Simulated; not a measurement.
Geometry optimisation, DFT PBE, scalar-relativistic, plane waves, PAW.

The input (input.yaml):

```yaml
crystal:
  lattice:
    - [-10.08, 0.0, 0.0]
    - [0.0, -8.74, 0.0]
    - [0.0, 0.0, 8.24]
  atoms:
    - { symbol: Si, position: [0.482055, 0.33154, 0.56143] }
    - { symbol: Si, position: [0.482055, 0.66846, 0.43857] }
    - { symbol: Si, position: [0.517945, 0.33154, 0.93857] }
    - { symbol: Si, position: [0.517945, 0.66846, 0.06143] }
    - { symbol: O, position: [0.5, 0.6664, 0.25] }
    - { symbol: O, position: [0.5, 0.3336, 0.75] }
    - { symbol: O, position: [0.47015, 0.5, 0.5] }
    - { symbol: O, position: [0.52985, 0.5, 0.0] }
    - { symbol: O, position: [0.59855, 0.2453, 0.4787] }
    - { symbol: O, position: [0.59855, 0.7547, 0.5213] }
    - { symbol: O, position: [0.40145, 0.2453, 0.0213] }
    - { symbol: O, position: [0.40145, 0.7547, 0.9787] }
    - { symbol: Si, position: [0.232055, 0.83154, 0.56143] }
    - { symbol: Si, position: [0.232055, 0.16846, 0.43857] }
    - { symbol: Si, position: [0.267945, 0.83154, 0.93857] }
    - { symbol: Si, position: [0.267945, 0.16846, 0.06143] }
    - { symbol: O, position: [0.25, 0.1664, 0.25] }
    - { symbol: O, position: [0.25, 0.8336, 0.75] }
    - { symbol: O, position: [0.22015, 0.0, 0.5] }
    - { symbol: O, position: [0.27985, 0.0, 0.0] }
    - { symbol: O, position: [0.34855, 0.7453, 0.4787] }
    - { symbol: O, position: [0.34855, 0.2547, 0.5213] }
    - { symbol: O, position: [0.15145, 0.7453, 0.0213] }
    - { symbol: O, position: [0.15145, 0.2547, 0.9787] }
    - { symbol: Si, position: [0.982055, 0.33154, 0.56143] }
    - { symbol: Si, position: [0.982055, 0.66846, 0.43857] }
    - { symbol: Si, position: [0.017945, 0.33154, 0.93857] }
    - { symbol: Si, position: [0.017945, 0.66846, 0.06143] }
    - { symbol: O, position: [0.0, 0.6664, 0.25] }
    - { symbol: O, position: [0.0, 0.3336, 0.75] }
    - { symbol: O, position: [0.97015, 0.5, 0.5] }
    - { symbol: O, position: [0.02985, 0.5, 0.0] }
    - { symbol: O, position: [0.09855, 0.2453, 0.4787] }
    - { symbol: O, position: [0.09855, 0.7547, 0.5213] }
    - { symbol: O, position: [0.90145, 0.2453, 0.0213] }
    - { symbol: O, position: [0.90145, 0.7547, 0.9787] }
    - { symbol: Si, position: [0.732055, 0.83154, 0.56143] }
    - { symbol: Si, position: [0.732055, 0.16846, 0.43857] }
    - { symbol: Si, position: [0.767945, 0.83154, 0.93857] }
    - { symbol: Si, position: [0.767945, 0.16846, 0.06143] }
    - { symbol: O, position: [0.75, 0.1664, 0.25] }
    - { symbol: O, position: [0.75, 0.8336, 0.75] }
    - { symbol: O, position: [0.72015, 0.0, 0.5] }
    - { symbol: O, position: [0.77985, 0.0, 0.0] }
    - { symbol: O, position: [0.84855, 0.7453, 0.4787] }
    - { symbol: O, position: [0.84855, 0.2547, 0.5213] }
    - { symbol: O, position: [0.65145, 0.7453, 0.0213] }
    - { symbol: O, position: [0.65145, 0.2547, 0.9787] }
    - { symbol: Au, position: [0.7296675, 0.4922246, 0.3170079], spin: 1.0 }
magnetization:
  spin_polarized: true
basis:
  ecutwfc: 420.0
kpoints:
  mp_grid: { grid: [1, 1, 2] }
hamiltonian:
  xc: pbe
  pseudopotentials: { kind: paw, paw: { folder: soft_1 } }
scf:
  occupations: { method: fermi_dirac, width: 0.02 }
  lower_state_search: "off"
relax:
  f_tol: 0.03
  max_steps: 60
  adjacent_minimum: "off"
output:
  write_density: true
  write_potential: true
  elf: true
  volumetric_format: npy
```

Command:

```bash
$ dft run input.yaml --threads 4 --pin off --max-ram 10240MiB --backend cpu --events-out ev --progress --plain --runs-dir out
```

Q: Where does it end, and by what steps?

A: The run converged. The force dipped under the threshold on the way, but the program's further checks kept it going. Limits of this set-up: coarse k mesh, a small cell, in which the defect meets its images, a typed lattice constant that wasn't relaxed here. After 21 steps the energy has fallen by 6.773 eV; O21 moved furthest, 0.82 Å.

| step | energy less start (eV) | largest force component (eV/Å) | accepted |
| --- | --- | --- | --- |
| 0 | 0.0000 | 1.278 | yes |
| 1 | -0.7153 | 0.796 | yes |
| 2 | -2.9477 | 0.907 | yes |
| 3 | -4.7997 | 0.707 | yes |
| 4 | -5.6677 | 0.176 | yes |
| 5 | -5.9568 | 0.182 | yes |
| 6 | -6.0675 | 0.382 | yes |
| 7 | -6.2583 | 0.109 | yes |
| 8 | -6.3280 | 0.102 | yes |
| 9 | -6.3535 | 0.100 | yes |
| 10 | -6.4165 | 0.224 | yes |
| 11 | -6.4965 | 0.321 | yes |
| 12 | -6.6653 | 0.112 | yes |
| 13 | -6.7241 | 0.105 | yes |
| 14 | -6.7521 | 0.109 | yes |
| 15 | -6.7330 | 0.247 | no |
| 16 | -6.7638 | 0.111 | yes |
| 17 | -6.7676 | 0.065 | yes |
| 18 | -6.7689 | 0.050 | yes |
| 19 | -6.7715 | 0.022 | yes |
| 20 | -6.7726 | 0.026 | yes |
| 21 | -6.7732 | 0.015 | yes |

```xyz
49
Lattice="-10.0800 0.0000 0.0000 0.0000 -8.7400 0.0000 0.0000 0.0000 8.2400" Properties=species:S:1:pos:R:3
Si -4.584 -2.953 4.619
Si -5.038 -5.879 3.634
Si -5.196 -3.023 7.716
Si -5.200 -5.980 0.508
O -4.969 -6.345 2.076
O -5.110 -3.269 6.117
O -4.574 -4.331 3.761
O -4.850 -4.415 0.238
O -5.519 -1.843 3.885
O -6.527 -6.059 4.269
O -4.157 -1.872 -0.045
O -4.233 -6.945 7.867
Si -2.554 -7.437 4.694
Si -2.148 -1.566 3.594
Si -2.694 -7.450 7.750
Si -2.686 -1.570 0.567
O -2.624 -2.039 2.117
O -2.413 -7.951 6.230
O -2.307 0.044 3.706
O -2.402 0.029 0.493
O -4.045 -6.842 4.481
O -3.067 -2.353 4.691
O -1.729 -6.209 -0.095
O -1.597 -2.418 7.954
Si -9.576 -2.794 4.654
Si -10.221 -5.728 3.644
Si -0.041 -2.803 7.739
Si -0.308 -5.733 0.526
O -0.547 -5.412 2.102
O 0.393 -2.430 6.226
O -9.773 -4.387 4.441
O 0.169 -4.396 -0.264
O -0.586 -1.945 3.806
O -1.459 -6.279 4.411
O -9.193 -1.935 0.527
O -9.280 -6.909 8.563
Si -7.719 -7.112 4.623
Si -7.016 -1.285 3.610
Si -7.923 -7.223 7.721
Si -7.653 -1.395 0.519
O -7.197 -0.995 2.024
O -8.183 -6.880 6.158
O -7.194 0.114 4.409
O -7.542 -0.050 -0.387
O -9.022 -6.836 3.681
O -8.088 -2.370 4.166
O -6.722 -6.285 0.040
O -6.703 -2.522 8.066
Au -7.588 -4.316 2.061
```

Whether the end is a true minimum wasn't checked by a vibrational analysis.

Time of the run: 3.8 min on 4 threads of AMD EPYC 7B13 (Zen 3), with other jobs on the host, peak memory 2.5 GiB.
